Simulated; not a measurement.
Geometry optimisation, DFT PBE-D3(BJ), scalar-relativistic, plane waves, PAW.

Input:

```yaml
crystal:
  lattice:
    - [-5.040706, -6.980765, 0.0]
    - [5.040706, -6.980765, 0.0]
    - [0.0, 0.0, 10.046304]
  atoms:
    - { symbol: Si, position: [0.16481, 0.2103633, 0.4998054] }
    - { symbol: Si, position: [0.2103633, 0.66481, 0.2498054] }
    - { symbol: Si, position: [0.83519, 0.7896367, 0.2498054] }
    - { symbol: Si, position: [0.7896367, 0.33519, 0.4998054] }
    - { symbol: O, position: [0.0215962, 0.6779618, 0.2239206] }
    - { symbol: O, position: [0.9784037, 0.3220382, 0.4739206] }
    - { symbol: O, position: [0.3220382, 0.4784038, 0.2239206] }
    - { symbol: O, position: [0.768028, 0.2837251, 0.1512794] }
    - { symbol: O, position: [0.7837251, 0.768028, 0.4012794] }
    - { symbol: O, position: [0.6779618, 0.5215963, 0.4739206] }
    - { symbol: O, position: [0.2162749, 0.231972, 0.1512794] }
    - { symbol: O, position: [0.231972, 0.7162749, 0.4012794] }
    - { symbol: Si, position: [0.16481, 0.2103633, 0.9998055] }
    - { symbol: Si, position: [0.2103633, 0.66481, 0.7498054] }
    - { symbol: Si, position: [0.83519, 0.7896367, 0.7498054] }
    - { symbol: Si, position: [0.7896367, 0.33519, 0.9998055] }
    - { symbol: O, position: [0.0215962, 0.6779618, 0.7239206] }
    - { symbol: O, position: [0.9784037, 0.3220382, 0.9739206] }
    - { symbol: O, position: [0.3220382, 0.4784038, 0.7239206] }
    - { symbol: O, position: [0.768028, 0.2837251, 0.6512794] }
    - { symbol: O, position: [0.7837251, 0.768028, 0.9012794] }
    - { symbol: O, position: [0.6779618, 0.5215963, 0.9739206] }
    - { symbol: O, position: [0.2162749, 0.231972, 0.6512794] }
    - { symbol: O, position: [0.231972, 0.7162749, 0.9012794] }
    - { symbol: Si, position: [0.66481, 0.7103633, 0.4998054] }
    - { symbol: Si, position: [0.7103633, 0.16481, 0.2498054] }
    - { symbol: Si, position: [0.33519, 0.2896367, 0.2498054] }
    - { symbol: Si, position: [0.2896367, 0.83519, 0.4998054] }
    - { symbol: O, position: [0.5215962, 0.1779618, 0.2239206] }
    - { symbol: O, position: [0.4784037, 0.8220382, 0.4739206] }
    - { symbol: O, position: [0.8220382, 0.9784038, 0.2239206] }
    - { symbol: O, position: [0.268028, 0.7837251, 0.1512794] }
    - { symbol: O, position: [0.2837251, 0.268028, 0.4012794] }
    - { symbol: O, position: [0.1779618, 0.0215963, 0.4739206] }
    - { symbol: O, position: [0.7162749, 0.731972, 0.1512794] }
    - { symbol: O, position: [0.731972, 0.2162749, 0.4012794] }
    - { symbol: Si, position: [0.66481, 0.7103633, 0.9998055] }
    - { symbol: Si, position: [0.7103633, 0.16481, 0.7498054] }
    - { symbol: Si, position: [0.33519, 0.2896367, 0.7498054] }
    - { symbol: Si, position: [0.2896367, 0.83519, 0.9998055] }
    - { symbol: O, position: [0.5215962, 0.1779618, 0.7239206] }
    - { symbol: O, position: [0.4784037, 0.8220382, 0.9739206] }
    - { symbol: O, position: [0.8220382, 0.9784038, 0.7239206] }
    - { symbol: O, position: [0.268028, 0.7837251, 0.6512794] }
    - { symbol: O, position: [0.2837251, 0.268028, 0.9012794] }
    - { symbol: O, position: [0.1779618, 0.0215963, 0.9739206] }
    - { symbol: O, position: [0.7162749, 0.731972, 0.6512794] }
    - { symbol: O, position: [0.731972, 0.2162749, 0.9012794] }
    - { symbol: Si, position: [0.049836, 0.5748226, 0.4907361] }
basis:
  ecutwfc: 420.0
kpoints:
  mp_grid: { grid: [2, 2, 1] }
hamiltonian:
  xc: pbe
  dispersion: d3bj
  pseudopotentials: { kind: paw, paw: { folder: soft_1 } }
scf:
  occupations: { method: gaussian, width: 0.05 }
  lower_state_search: "off"
relax:
  f_tol: 0.03
  max_steps: 60
  adjacent_minimum: "off"
```

Run as:

```bash
$ dft run input.yaml --threads 4 --pin off --max-ram 10240MiB --backend cpu --events-out ev --progress --plain --runs-dir out
```

**Question.** Where does it end, and by what steps?

**Answer.** The forces met the threshold. The force dipped under the threshold on the way, but the program's further checks kept it going. Limits of this set-up: coarse k mesh, a small cell, in which the defect meets its images, a typed lattice constant that wasn't relaxed here. After 38 steps the energy has fallen by 3.372 eV; O41 moved furthest, 1.43 Å. Parted: Si1–O6 (1.61 → 2.92 Å). Joined: Si1–Si49 (2.98 → 2.39 Å), O6–Si49 (2.45 → 1.70 Å).

| step | energy less start (eV) | largest force component (eV/Å) | accepted |
| --- | --- | --- | --- |
| 0 | 0.0000 | 1.407 | yes |
| 2 | -0.8934 | 1.187 | yes |
| 4 | -1.5484 | 0.757 | yes |
| 6 | -1.8788 | 0.342 | yes |
| 8 | -2.0000 | 0.339 | yes |
| 10 | -2.3508 | 0.733 | yes |
| 12 | -2.4925 | 0.534 | yes |
| 14 | -2.7023 | 0.197 | yes |
| 16 | -2.8601 | 0.533 | yes |
| 18 | -2.9564 | 0.184 | yes |
| 20 | -3.0273 | 0.195 | yes |
| 22 | -3.0545 | 0.152 | yes |
| 24 | -3.1417 | 0.366 | yes |
| 26 | -3.2485 | 0.367 | yes |
| 28 | -3.3021 | 0.474 | yes |
| 30 | -3.3465 | 0.323 | yes |
| 32 | -3.3643 | 0.070 | yes |
| 34 | -3.3681 | 0.069 | yes |
| 36 | -3.3707 | 0.028 | yes |
| 38 | -3.3724 | 0.024 | yes |

```xyz
49
Lattice="-5.0407 -6.9808 0.0000 5.0407 -6.9808 0.0000 0.0000 0.0000 10.0463" Properties=species:S:1:pos:R:3
Si -0.199 -3.229 5.413
Si 2.658 -5.851 2.689
Si 0.089 -11.016 2.315
Si -2.249 -7.923 4.704
O 3.686 -4.761 2.074
O -2.759 -9.346 4.128
O 1.276 -5.065 3.228
O -2.886 -7.501 1.264
O 0.183 -10.491 3.842
O -0.607 -7.990 4.668
O -0.147 -3.313 1.841
O 3.382 -6.612 3.919
Si -0.411 -2.951 10.326
Si 2.734 -5.888 7.652
Si 0.312 -11.096 7.377
Si -2.924 -8.169 9.833
O 3.907 -4.829 7.343
O -4.098 -9.273 9.742
O 1.306 -5.115 7.802
O -2.775 -7.650 6.227
O 0.547 -10.532 8.888
O -1.523 -8.906 9.458
O -0.750 -3.627 6.915
O 3.114 -6.579 9.080
Si 0.428 -9.247 4.861
Si -2.670 -6.244 2.263
Si -0.282 -4.572 2.848
Si 3.109 -7.719 5.086
O -1.119 -5.745 2.103
O 1.909 -8.678 4.572
O 1.308 -12.036 1.958
O 2.224 -6.893 1.534
O -1.010 -4.121 4.234
O -0.589 -1.632 5.246
O 0.156 -9.733 1.326
O -2.853 -6.722 3.799
Si 0.013 -9.302 9.812
Si -2.694 -6.477 7.353
Si -0.283 -4.798 7.948
Si 2.432 -7.606 10.131
O -1.116 -6.142 7.580
O 0.954 -7.997 9.573
O 1.491 -12.133 6.943
O 2.665 -7.017 6.484
O -0.677 -4.305 9.455
O -1.685 -1.951 10.268
O 0.298 -9.817 6.376
O -3.306 -7.023 8.750
Si 2.079 -3.812 4.998
```

Whether the end is a true minimum wasn't checked by a vibrational analysis.

Run time: 4.5 min on 4 threads of Arm Neoverse V2, with other jobs on the host, peak memory 2.4 GiB.
